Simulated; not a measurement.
# K2Si4O9: field gradients as cell or settings change, part 3 of 4

Aim: follow the field gradients at the nuclei of K2Si4O9 through further changes. The cell is a computed entry of the Materials Project. Its positions were relaxed in an earlier run. Planned: a check of accuracy; a check of chi_scale with ecutwfc with symmetry; a check of grid with lower_state_search with symmetry; z stretched by +3 %.

DFT, PBE, plane-wave PAW, default files, scalar-relativistic, as far as a step names no other. Earlier steps stand in the parts before.

## (4) Trying other settings (kpoints.mp_grid.grid = [6, 4, 3], scf.lower_state_search = light, crystal.symmetry = detect: false)

input.yaml

```yaml
crystal:
  lattice:
    - [4.9389048056, 0.0, 0.0]
    - [0.1345491764, 8.3453360826, 0.0]
    - [0.0675217786, 3.9185192812, 11.4732111576]
  atoms:
    - { symbol: K, position: [0.7444155114, 0.5866168412, 0.3485824309] }
    - { symbol: K, position: [0.2555844886, 0.4133831588, 0.6514175691] }
    - { symbol: K, position: [0.2343763591, 0.9365061225, 0.1403666954] }
    - { symbol: K, position: [0.7656236409, 0.0634938775, 0.8596333046] }
    - { symbol: Si, position: [0.7124446848, 0.1831658061, 0.5540083605] }
    - { symbol: Si, position: [0.2017176112, 0.4417588226, 0.1455492393] }
    - { symbol: Si, position: [0.206731816, 0.1983533371, 0.3985220862] }
    - { symbol: Si, position: [0.2875553152, 0.8168341939, 0.4459916395] }
    - { symbol: Si, position: [0.793268184, 0.8016466629, 0.6014779138] }
    - { symbol: Si, position: [0.7982823888, 0.5582411774, 0.8544507607] }
    - { symbol: Si, position: [0.7027669796, 0.6713959357, 0.0629711312] }
    - { symbol: Si, position: [0.2972330204, 0.3286040643, 0.9370288688] }
    - { symbol: O, position: [0.7130019488, 0.647553027, 0.7182553958] }
    - { symbol: O, position: [0.8928212586, 0.2264534962, 0.4316327977] }
    - { symbol: O, position: [0.3850975992, 0.6080414379, 0.08974933] }
    - { symbol: O, position: [0.2869980512, 0.352446973, 0.2817446042] }
    - { symbol: O, position: [0.3944185353, 0.2068029298, 0.5062806625] }
    - { symbol: O, position: [0.1071787414, 0.7735465038, 0.5683672023] }
    - { symbol: O, position: [0.6055814647, 0.7931970702, 0.4937193375] }
    - { symbol: O, position: [0.7586526111, 0.696873647, 0.9227116594] }
    - { symbol: O, position: [0.6149024008, 0.3919585621, 0.91025067] }
    - { symbol: O, position: [0.2413473889, 0.303126353, 0.0772883406] }
    - { symbol: O, position: [0.8853858668, 0.5031292136, 0.1406533484] }
    - { symbol: O, position: [0.2429507605, 0.0205134119, 0.3714309544] }
    - { symbol: O, position: [0.1146141332, 0.4968707864, 0.8593466516] }
    - { symbol: O, position: [0.7664071435, 0.3001366459, 0.6301783528] }
    - { symbol: O, position: [0.7570492395, 0.9794865881, 0.6285690456] }
    - { symbol: O, position: [0.2335928565, 0.6998633541, 0.3698216472] }
    - { symbol: O, position: [0.2502465839, 0.1631812531, 0.9048648418] }
    - { symbol: O, position: [0.7497534161, 0.8368187469, 0.0951351582] }
  symmetry: { detect: false }
kpoints:
  mp_grid: { grid: [6, 4, 3] }
scf:
  occupations: { method: fermi_dirac, width: 0.02 }
  lower_state_search: light
hamiltonian:
  xc: pbe
  pseudopotentials: { kind: paw }
output:
  forces: true
  stress: true
  populations: true
  efg:
    quadrupole_moments_barn: { K: 0.0603, O: -0.02558 }
    contact_densities: true
```

Launch:

```sh
$ dft run input.yaml --threads 1 --pin off --max-ram 3072MiB --backend cpu --events-out ev --progress --plain --runs-dir out
```

Standard output:

```text
Warning: RAYON_NUM_THREADS=1 ignored (pool sized by the plan → 1); use --threads N
Engine: dft, x86_64-unknown-linux-gnu
Pseudopotentials: kind: paw
Pseudopotential: K, paw, valence charge 9, recommended cutoff 420 eV (normal), K.paw
Pseudopotential: Si, paw, valence charge 4, recommended cutoff 420 eV (normal), Si.paw
Pseudopotential: O, paw, valence charge 6, recommended cutoff 420 eV (normal), O.paw
Functional definition: PBE
  parameter kappa = 0.804
  parameter beta = 0.06672455060314922
  exchange = pbe_x(kappa = kappa, mu = beta*pi^2/3)
  correlation = pbe_c(beta = beta)
Crystal: 30 atoms, lattice volume = 472.889 Å³
Basis set: ecut = 420 eV, 9229 PW (Γ), exchange–correlation on 72×120×180 points (8 copies of the dense FFT grid, shifted against one another)
Bands: 118, of which v1, the nominal top of the filled ones, is band 88 counted from 1 (87 counted from 0)
Symmetry: 1 space group operations
k-points: 38 of 72 (time reversal used)
Non-local potential: K, projectors of the file, l = 0: 3, l = 1: 2, l = 2: 2
Non-local potential: Si, projectors of the file, l = 0: 2, l = 1: 2, l = 2: 2
Non-local potential: O, projectors of the file, l = 0: 2, l = 1: 2, l = 2: 1
PAW form: soft (Blöchl's): semilocal exchange-correlation on the pseudo side does not see the compensation charge
PAW one-centre angular grid: K, 110 points (default); XC on 64 Gauss nodes
PAW one-centre angular grid: Si, 110 points (default); XC on 64 Gauss nodes
PAW one-centre angular grid: O, 110 points (default); XC on 64 Gauss nodes
Initial density: superposition of atomic densities (neutral atoms: chi_scale 0, normalization atom), corrected by the library's trained network
Initial wavefunctions: pseudopotential atomic-orbital guess
Functional: x = pbe(κ = 0.804, μ = 0.2195149727645171), c = pbe(β = 0.06672455060314922)
SCF iter   1: F=—  HF=-21486.055341 eV  |F-HF|=—  |Δ(HF+E_count)|=         —  Δρ=1.53e-3  dr2=1.23e-2  ethr=1.77e-3  ⟨swp⟩=6.8  Hψ=21524  notcnv=0  defer=459
preconditioner: auto → Resta (q_TF=auto, 2.314 Å⁻¹)  ε∞=2.9  [insulator: Δε(μ)=4.558 eV  Ē_g=16.132 eV  σ=0.020 eV  W_gap=1.00  n_scr=100 (ndim 8)  ℏωp=22.1 eV  f_vac=0.175  D(μ)=0.00/eV (n_scr^D=0)  ε∞_Penn≈2.9]
SCF iter   2: F=—  HF=-21486.059530 eV  |F-HF|=—  |Δ(HF+E_count)|=   4.19e-3  Δρ=8.55e-4  dr2=2.34e-3  ethr=6.96e-6  ⟨swp⟩=2.8  Hψ=8984  notcnv=0  defer=939
SCF iter   3: F=—  HF=-21486.060578 eV  |F-HF|=—  |Δ(HF+E_count)|=   1.05e-3  Δρ=3.51e-4  dr2=6.75e-4  ethr=1.33e-6  ⟨swp⟩=2.0  Hψ=6386  notcnv=0  defer=939
SCF iter   4: F=—  HF=-21486.061019 eV  |F-HF|=—  |Δ(HF+E_count)|=   4.41e-4  Δρ=9.43e-5  dr2=5.87e-5  ethr=3.84e-7  ⟨swp⟩=2.0  Hψ=6393  notcnv=0  defer=939
SCF iter   5: F=—  HF=-21486.061296 eV  |F-HF|=—  |Δ(HF+E_count)|=   2.77e-4  Δρ=5.32e-5  dr2=1.42e-5  ethr=3.34e-8  ⟨swp⟩=2.0  Hψ=6401  notcnv=0  defer=939
SCF iter   6: F=—  HF=-21486.061295 eV  |F-HF|=—  |Δ(HF+E_count)|=   1.28e-6  Δρ=2.37e-5  dr2=2.46e-6  ethr=8.08e-9  ⟨swp⟩=2.0  Hψ=6631  notcnv=0  defer=939
SCF iter   7: F=—  HF=-21486.061295 eV  |F-HF|=—  |Δ(HF+E_count)|=   1.42e-7  Δρ=5.42e-6  dr2=1.58e-7  ethr=1.40e-9  ⟨swp⟩=2.0  Hψ=6496  notcnv=0  defer=939
SCF iter   8: F=-21486.061295 eV  HF=-21486.061295 eV  |F-HF|=4.08e-8  |Δ(HF+E_count)|=   2.30e-8  Δρ=3.79e-6  dr2=5.20e-8  ethr=5.68e-11  ⟨swp⟩=15.1  Hψ=26364  notcnv=0
SCF 1 converged in 8 iterations: F = -21486.061295 eV  dr2 = 5.20e-8
SCF converged after 8 iterations
Free energy (F): -21486.061295 eV
Harris-Foulkes:  -21486.061295 eV  (|F-HF|=4.08e-8)
Internal energy: -21486.061295 eV  (E = F + TS)
E sigma→0 (E₀):  -21486.061295 eV
Fermi energy:    4.878773 eV
--- Per-component energies (eV) ---
  E_band       = -1039.515338
  E_kinetic    = 4584.236831
  E_local      = -12144.355158  (includes V_loc(G=0)·N_el)
  E_nonlocal   = 1106.941445
  E_hartree    = 4480.443001
  E_xc         = -2328.691893
  E_vxc        = -2752.662951  (∫ρ·V_xc dr)
  E_paw        = -10089.139613  (= ΣΔE_a)
  E_vpaw       = -794.614854  (= ΣTr[D̂ρ^β])
  E_aug_tail   = 0.045819  (compensation charges beyond the density's cutoff)
  E_ewald      = -7095.541727
  E_smearing   = -0.000000  (= −TS)
  E_closure    = 0.000000  (closes the sum)
  Σ components = -21486.061295   (vs F -21486.061295, Δ=0.00e0)
--- Forces (eV/Å), atoms counted from 1 ---
  atom   1  K      0.00022406     0.00080929     0.00231347
  atom   2  K     -0.00022452    -0.00081017    -0.00231292
  atom   3  K     -0.00003179     0.00043779    -0.00269471
  atom   4  K      0.00003116    -0.00043594     0.00269359
  atom   5  Si     0.00408211    -0.00292670    -0.00665128
  atom   6  Si    -0.00119289    -0.00429419     0.01118296
  atom   7  Si     0.00952446     0.00852785     0.01826859
  atom   8  Si    -0.00407961     0.00293328     0.00665748
  atom   9  Si    -0.00952362    -0.00853013    -0.01827141
  atom  10  Si     0.00119304     0.00429522    -0.01118328
  atom  11  Si    -0.00508968    -0.00273210    -0.00699263
  atom  12  Si     0.00509048     0.00273708     0.00699387
  atom  13  O      0.00493717     0.00117868     0.00774400
  atom  14  O     -0.00179515    -0.00068807     0.00249659
  atom  15  O      0.00231307     0.00199092    -0.00002978
  atom  16  O     -0.00493770    -0.00117951    -0.00774335
  atom  17  O     -0.00486808    -0.00661097    -0.00578350
  atom  18  O      0.00179442     0.00068986    -0.00249541
  atom  19  O      0.00486879     0.00661324     0.00578567
  atom  20  O      0.00268109     0.00139231     0.00639377
  atom  21  O     -0.00231337    -0.00199063     0.00003022
  atom  22  O     -0.00268090    -0.00139125    -0.00639419
  atom  23  O      0.00473054     0.00512812    -0.00018910
  atom  24  O     -0.00304731    -0.00877850    -0.01788065
  atom  25  O     -0.00473027    -0.00512832     0.00019005
  atom  26  O      0.00036989     0.00394446    -0.00136504
  atom  27  O      0.00304725     0.00878286     0.01788179
  atom  28  O     -0.00037232    -0.00395484     0.00135808
  atom  29  O     -0.00008677    -0.00395712     0.00058955
  atom  30  O      0.00008592     0.00395254    -0.00059076
  max |Σ_I F_I| component: 5.06e-6 eV/Å
--- Stress (GPa, compression-positive) ---
        1.337446      -0.040179      -0.036537
       -0.040180       1.565703       0.046461
       -0.036539       0.046461       1.389325
  P = ⅓ Tr σ = 1.4308 GPa (14.308 kbar)
--- PAW observables at the nuclei: V_zz in 10²¹ V/m², potentials from the cell's mean, atoms counted from 1 ---
  atom   1  K  V_zz =    -2.461717   η = 0.6945   by run symmetry: not_imposed   C_q = -3.5893 MHz
            electrostatic potential = -2064.101629 V   contact ρ = 34766.780443 e/Å³
  atom   2  K  V_zz =    -2.461713   η = 0.6945   by run symmetry: not_imposed   C_q = -3.5893 MHz
            electrostatic potential = -2064.101633 V   contact ρ = 34766.780444 e/Å³
  atom   3  K  V_zz =    +1.653263   η = 0.1975   by run symmetry: not_imposed   C_q = +2.4105 MHz
            electrostatic potential = -2064.496727 V   contact ρ = 34766.787971 e/Å³
  atom   4  K  V_zz =    +1.653261   η = 0.1975   by run symmetry: not_imposed   C_q = +2.4105 MHz
            electrostatic potential = -2064.496727 V   contact ρ = 34766.787970 e/Å³
  atom   5  Si V_zz =    -4.980273   η = 0.0743   by run symmetry: not_imposed
            electrostatic potential = -1354.665848 V   contact ρ = 12802.581195 e/Å³
  atom   6  Si V_zz =    -0.478229   η = 0.7269   by run symmetry: not_imposed
            electrostatic potential = -1353.853910 V   contact ρ = 12801.796557 e/Å³
  atom   7  Si V_zz =    -0.400856   η = 0.4326   by run symmetry: not_imposed
            electrostatic potential = -1353.793966 V   contact ρ = 12801.745462 e/Å³
  atom   8  Si V_zz =    -4.980275   η = 0.0743   by run symmetry: not_imposed
            electrostatic potential = -1354.665850 V   contact ρ = 12802.581203 e/Å³
  atom   9  Si V_zz =    -0.400856   η = 0.4326   by run symmetry: not_imposed
            electrostatic potential = -1353.793965 V   contact ρ = 12801.745460 e/Å³
  atom  10  Si V_zz =    -0.478229   η = 0.7269   by run symmetry: not_imposed
            electrostatic potential = -1353.853912 V   contact ρ = 12801.796558 e/Å³
  atom  11  Si V_zz =    -4.996956   η = 0.0968   by run symmetry: not_imposed
            electrostatic potential = -1354.747300 V   contact ρ = 12802.630912 e/Å³
  atom  12  Si V_zz =    -4.996956   η = 0.0968   by run symmetry: not_imposed
            electrostatic potential = -1354.747306 V   contact ρ = 12802.630917 e/Å³
  atom  13  O  V_zz =    +9.170032   η = 0.3312   by run symmetry: not_imposed   C_q = -5.6719 MHz
            electrostatic potential = -618.004277 V   contact ρ = 2153.785101 e/Å³
  atom  14  O  V_zz =    +8.539858   η = 0.3279   by run symmetry: not_imposed   C_q = -5.2821 MHz
            electrostatic potential = -618.175612 V   contact ρ = 2154.346514 e/Å³
  atom  15  O  V_zz =    +8.920411   η = 0.1898   by run symmetry: not_imposed   C_q = -5.5175 MHz
            electrostatic potential = -618.301080 V   contact ρ = 2154.040549 e/Å³
  atom  16  O  V_zz =    +9.170033   η = 0.3312   by run symmetry: not_imposed   C_q = -5.6719 MHz
            electrostatic potential = -618.004282 V   contact ρ = 2153.785103 e/Å³
  atom  17  O  V_zz =    +8.807578   η = 0.1953   by run symmetry: not_imposed   C_q = -5.4477 MHz
            electrostatic potential = -618.166593 V   contact ρ = 2154.056972 e/Å³
  atom  18  O  V_zz =    +8.539858   η = 0.3279   by run symmetry: not_imposed   C_q = -5.2821 MHz
            electrostatic potential = -618.175620 V   contact ρ = 2154.346517 e/Å³
  atom  19  O  V_zz =    +8.807579   η = 0.1953   by run symmetry: not_imposed   C_q = -5.4477 MHz
            electrostatic potential = -618.166612 V   contact ρ = 2154.056979 e/Å³
  atom  20  O  V_zz =    +8.339538   η = 0.4393   by run symmetry: not_imposed   C_q = -5.1582 MHz
            electrostatic potential = -618.237977 V   contact ρ = 2154.539442 e/Å³
  atom  21  O  V_zz =    +8.920412   η = 0.1898   by run symmetry: not_imposed   C_q = -5.5175 MHz
            electrostatic potential = -618.301090 V   contact ρ = 2154.040551 e/Å³
  atom  22  O  V_zz =    +8.339540   η = 0.4393   by run symmetry: not_imposed   C_q = -5.1582 MHz
            electrostatic potential = -618.237993 V   contact ρ = 2154.539446 e/Å³
  atom  23  O  V_zz =    +8.678378   η = 0.3021   by run symmetry: not_imposed   C_q = -5.3678 MHz
            electrostatic potential = -618.261040 V   contact ρ = 2154.334943 e/Å³
  atom  24  O  V_zz =    +8.625005   η = 0.3185   by run symmetry: not_imposed   C_q = -5.3348 MHz
            electrostatic potential = -618.170095 V   contact ρ = 2154.301361 e/Å³
  atom  25  O  V_zz =    +8.678378   η = 0.3021   by run symmetry: not_imposed   C_q = -5.3678 MHz
            electrostatic potential = -618.261048 V   contact ρ = 2154.334945 e/Å³
  atom  26  O  V_zz =    +4.007682   η = 0.1834   by run symmetry: not_imposed   C_q = -2.4788 MHz
            electrostatic potential = -620.262007 V   contact ρ = 2156.811695 e/Å³
  atom  27  O  V_zz =    +8.625005   η = 0.3185   by run symmetry: not_imposed   C_q = -5.3348 MHz
            electrostatic potential = -618.170080 V   contact ρ = 2154.301356 e/Å³
  atom  28  O  V_zz =    +4.007671   η = 0.1834   by run symmetry: not_imposed   C_q = -2.4788 MHz
            electrostatic potential = -620.261910 V   contact ρ = 2156.811676 e/Å³
  atom  29  O  V_zz =    +4.186487   η = 0.2621   by run symmetry: not_imposed   C_q = -2.5894 MHz
            electrostatic potential = -620.343158 V   contact ρ = 2156.797939 e/Å³
  atom  30  O  V_zz =    +4.186491   η = 0.2621   by run symmetry: not_imposed   C_q = -2.5894 MHz
            electrostatic potential = -620.343196 V   contact ρ = 2156.797948 e/Å³
--- Band table (eV; the first three rows and the last of 38) ---
  k-point 0: bands = ["-24.8370", "-24.8313", "-24.4419", "-24.4302", "-17.5115", "-17.2135", "-17.1306", "-16.6850", "-16.3633", "-16.1349", "-16.0397", "-15.6490", "-15.6058", "-15.5354", "-15.5142", "-15.5063", "-15.4336", "-15.4179", "-13.4060", "-13.3567", "-13.3137", "-13.2531", "-8.4556", "-8.3888", "-8.3588", "-8.3564", "-8.3155", "-8.2864", "-7.9868", "-7.9862", "-7.9716", "-7.9563", "-7.9100", "-7.8927", "-6.9625", "-6.2554", "-6.2336", "-5.5852", "-4.7609", "-4.4507", "-4.0220", "-3.6431", "-3.6022", "-3.5371", "-3.4612", "-3.2865", "-3.1981", "-3.1720", "-1.9500", "-1.7675", "-1.3497", "-1.3141", "-1.1125", "-1.0888", "-0.9823", "-0.7908", "-0.6034", "-0.5418", "-0.4782", "-0.3922", "-0.2987", "-0.2157", "-0.0469", "0.1017", "0.2452", "0.2958", "0.3180", "0.4664", "0.5072", "0.6697", "0.6834", "0.7652", "0.8697", "0.9615", "1.0050", "1.0645", "1.1019", "1.1057", "1.1187", "1.2884", "2.2026", "2.2589", "2.2833", "2.3453", "2.3963", "2.3976", "2.4602", "2.4708", "7.1396", "8.6675", "8.9705", "9.8844", "9.9993", "10.0475", "10.1493", "10.4645", "10.5017", "10.7891", "11.0140", "11.1831", "11.2293", "11.3760", "11.4353", "11.4458", "11.4673", "11.5900", "11.5941", "11.7909", "11.8831", "12.0289", "12.0319", "12.1998", "12.2503", "12.3337", "12.3751", "12.6015", "12.6371", "12.7146"]
  k-point 1: bands = ["-24.8370", "-24.8313", "-24.4419", "-24.4302", "-17.4752", "-17.3510", "-16.9577", "-16.7549", "-16.3520", "-16.2551", "-15.8732", "-15.7091", "-15.6048", "-15.5347", "-15.5148", "-15.5070", "-15.4338", "-15.4178", "-13.4051", "-13.3562", "-13.3145", "-13.2535", "-8.4517", "-8.3919", "-8.3591", "-8.3561", "-8.3153", "-8.2868", "-7.9869", "-7.9861", "-7.9731", "-7.9581", "-7.9100", "-7.8899", "-6.8754", "-6.6005", "-5.8830", "-5.6483", "-4.7549", "-4.5484", "-3.9127", "-3.7535", "-3.5428", "-3.5118", "-3.4360", "-3.3265", "-3.1982", "-3.1843", "-1.9106", "-1.8208", "-1.3228", "-1.3094", "-1.1478", "-1.1119", "-0.9430", "-0.8544", "-0.5611", "-0.5169", "-0.4033", "-0.3377", "-0.2797", "-0.2066", "-0.1207", "-0.0076", "0.2364", "0.2830", "0.3674", "0.4596", "0.5291", "0.6112", "0.7037", "0.7743", "0.8872", "0.9593", "0.9800", "1.0509", "1.1046", "1.1185", "1.1695", "1.2563", "2.2229", "2.2544", "2.2906", "2.3278", "2.3812", "2.4015", "2.4610", "2.4702", "7.3728", "8.0057", "9.5732", "9.8343", "9.9222", "10.1712", "10.3247", "10.3481", "10.5167", "10.8188", "10.9020", "10.9945", "11.0586", "11.2944", "11.4375", "11.4489", "11.5275", "11.5887", "11.7575", "11.7963", "11.9135", "11.9853", "12.1088", "12.1667", "12.3101", "12.3362", "12.4219", "12.5547", "12.5764", "12.6053"]
  k-point 2: bands = ["-24.8370", "-24.8313", "-24.4419", "-24.4302", "-17.4914", "-17.3154", "-17.0085", "-16.7247", "-16.3553", "-16.2260", "-15.9228", "-15.6842", "-15.6058", "-15.5333", "-15.5166", "-15.5052", "-15.4334", "-15.4179", "-13.4042", "-13.3569", "-13.3086", "-13.2595", "-8.4535", "-8.3916", "-8.3577", "-8.3558", "-8.3149", "-8.2866", "-7.9884", "-7.9881", "-7.9725", "-7.9566", "-7.9095", "-7.8912", "-6.9141", "-6.5210", "-5.9657", "-5.6194", "-4.7685", "-4.5205", "-3.9470", "-3.7210", "-3.5544", "-3.5244", "-3.4409", "-3.3092", "-3.1982", "-3.1778", "-1.9202", "-1.7893", "-1.3437", "-1.2869", "-1.1187", "-1.1066", "-0.9399", "-0.7761", "-0.5623", "-0.5381", "-0.4335", "-0.3887", "-0.2961", "-0.2231", "-0.1035", "0.0223", "0.2551", "0.3236", "0.3513", "0.4858", "0.5219", "0.6471", "0.6557", "0.7335", "0.8322", "0.9420", "0.9942", "1.0546", "1.0980", "1.1099", "1.1452", "1.2678", "2.1911", "2.2455", "2.2922", "2.3353", "2.3612", "2.3884", "2.4579", "2.5273", "7.4140", "8.5980", "9.1712", "9.2996", "9.5046", "10.3152", "10.4205", "10.5392", "10.6746", "10.6818", "10.9452", "11.0753", "11.2400", "11.2814", "11.3867", "11.4651", "11.4904", "11.6381", "11.6449", "11.8378", "11.9145", "12.0882", "12.1081", "12.1369", "12.2734", "12.3793", "12.4508", "12.5861", "12.6409", "12.7016"]
  k-point 37: bands = ["-24.8323", "-24.8317", "-24.4356", "-24.4330", "-17.1289", "-17.1081", "-16.7038", "-16.6939", "-16.3784", "-16.3475", "-16.1339", "-16.1244", "-15.6834", "-15.6670", "-15.6022", "-15.5910", "-15.5062", "-15.5014", "-13.4034", "-13.3984", "-13.2973", "-13.2958", "-8.4180", "-8.4141", "-8.3889", "-8.3854", "-8.2192", "-8.2180", "-8.0203", "-8.0192", "-7.9401", "-7.9204", "-7.8819", "-7.8695", "-6.2454", "-6.1601", "-5.3519", "-5.2751", "-4.8583", "-4.6173", "-4.4263", "-4.3704", "-3.4277", "-3.4015", "-3.2271", "-3.1979", "-3.1069", "-3.0393", "-1.7703", "-1.7206", "-1.5757", "-1.4736", "-1.2043", "-1.1774", "-0.6916", "-0.6283", "-0.5409", "-0.5257", "-0.5038", "-0.4812", "-0.2939", "-0.2118", "-0.1256", "-0.1093", "-0.0239", "0.0399", "0.1336", "0.3088", "0.3381", "0.4933", "0.6042", "0.6290", "0.6937", "0.8462", "0.9658", "1.0115", "1.0587", "1.0952", "1.1573", "1.3218", "2.1451", "2.1477", "2.3063", "2.3345", "2.3797", "2.3998", "2.4054", "2.4624", "9.4624", "9.5599", "9.6779", "9.7772", "9.9388", "10.0272", "10.2923", "10.3729", "10.3791", "10.5796", "10.5943", "10.6577", "10.7827", "10.9472", "11.0537", "11.0823", "11.2656", "11.3974", "11.4289", "11.5063", "11.6998", "11.8317", "11.8736", "11.9361", "12.1871", "12.2894", "12.4271", "12.6447", "12.6973", "12.8555"]
--- Löwdin populations: 30 sites ---
  site symbol       q [e]
     0      K      8.1338
     1      K      8.1338
     2      K      8.1346
     3      K      8.1346
     4     Si      2.3496
     5     Si      2.2426
     6     Si      2.2420
     7     Si      2.3496
     8     Si      2.2420
     9     Si      2.2426
    10     Si      2.3508
    11     Si      2.3508
    12      O      6.7899
    13      O      6.8105
    14      O      6.8078
    15      O      6.7899
    16      O      6.8144
    17      O      6.8105
    18      O      6.8144
    19      O      6.8038
    20      O      6.8078
    21      O      6.8038
    22      O      6.8104
    23      O      6.8024
    24      O      6.8104
    25      O      6.9494
    26      O      6.8024
    27      O      6.9494
    28      O      6.9474
    29      O      6.9474
  spilling = 0.011486 (of n_electrons = 176.000000)
```

Wall time 3.5 min (1 thread of an x86-64 CPU, shared host); peak memory 1.7 GiB.

At the end: gap on the mesh 4.58 eV, largest force 0.022 eV/Å, pressure 1.4 GPa.

What changed since step 1 (V_zz in 10²¹ V/m²; 13 of 15 rows, with the four largest changes of size):

```
site   atoms  V_zz, PBE relaxed  V_zz, new settings  η, PBE relaxed  η, new settings
  K1    1, 2              -2.46               -2.46            0.69             0.69
  K3    3, 4               1.65                1.65            0.20             0.20
 Si5    5, 8              -4.98               -4.98            0.07             0.07
 Si6   6, 10              -0.48               -0.48            0.73             0.73
 Si7    7, 9              -0.40               -0.40            0.43             0.43
Si11  11, 12              -5.00               -5.00            0.10             0.10
 O13  13, 16               9.17                9.17            0.33             0.33
 O14  14, 18               8.54                8.54            0.33             0.33
 O15  15, 21               8.92                8.92            0.19             0.19
 O17  17, 19               8.81                8.81            0.20             0.20
 O20  20, 22               8.34                8.34            0.44             0.44
 O26  26, 28               4.01                4.01            0.18             0.18
 O29  29, 30               4.19                4.19            0.26             0.26
```

The sizes of the gradients above 0.15 moved by less than 0.1 % at any site. The free energy stayed within 0.1 meV/atom.

(Part 3 of 4 ends here.)
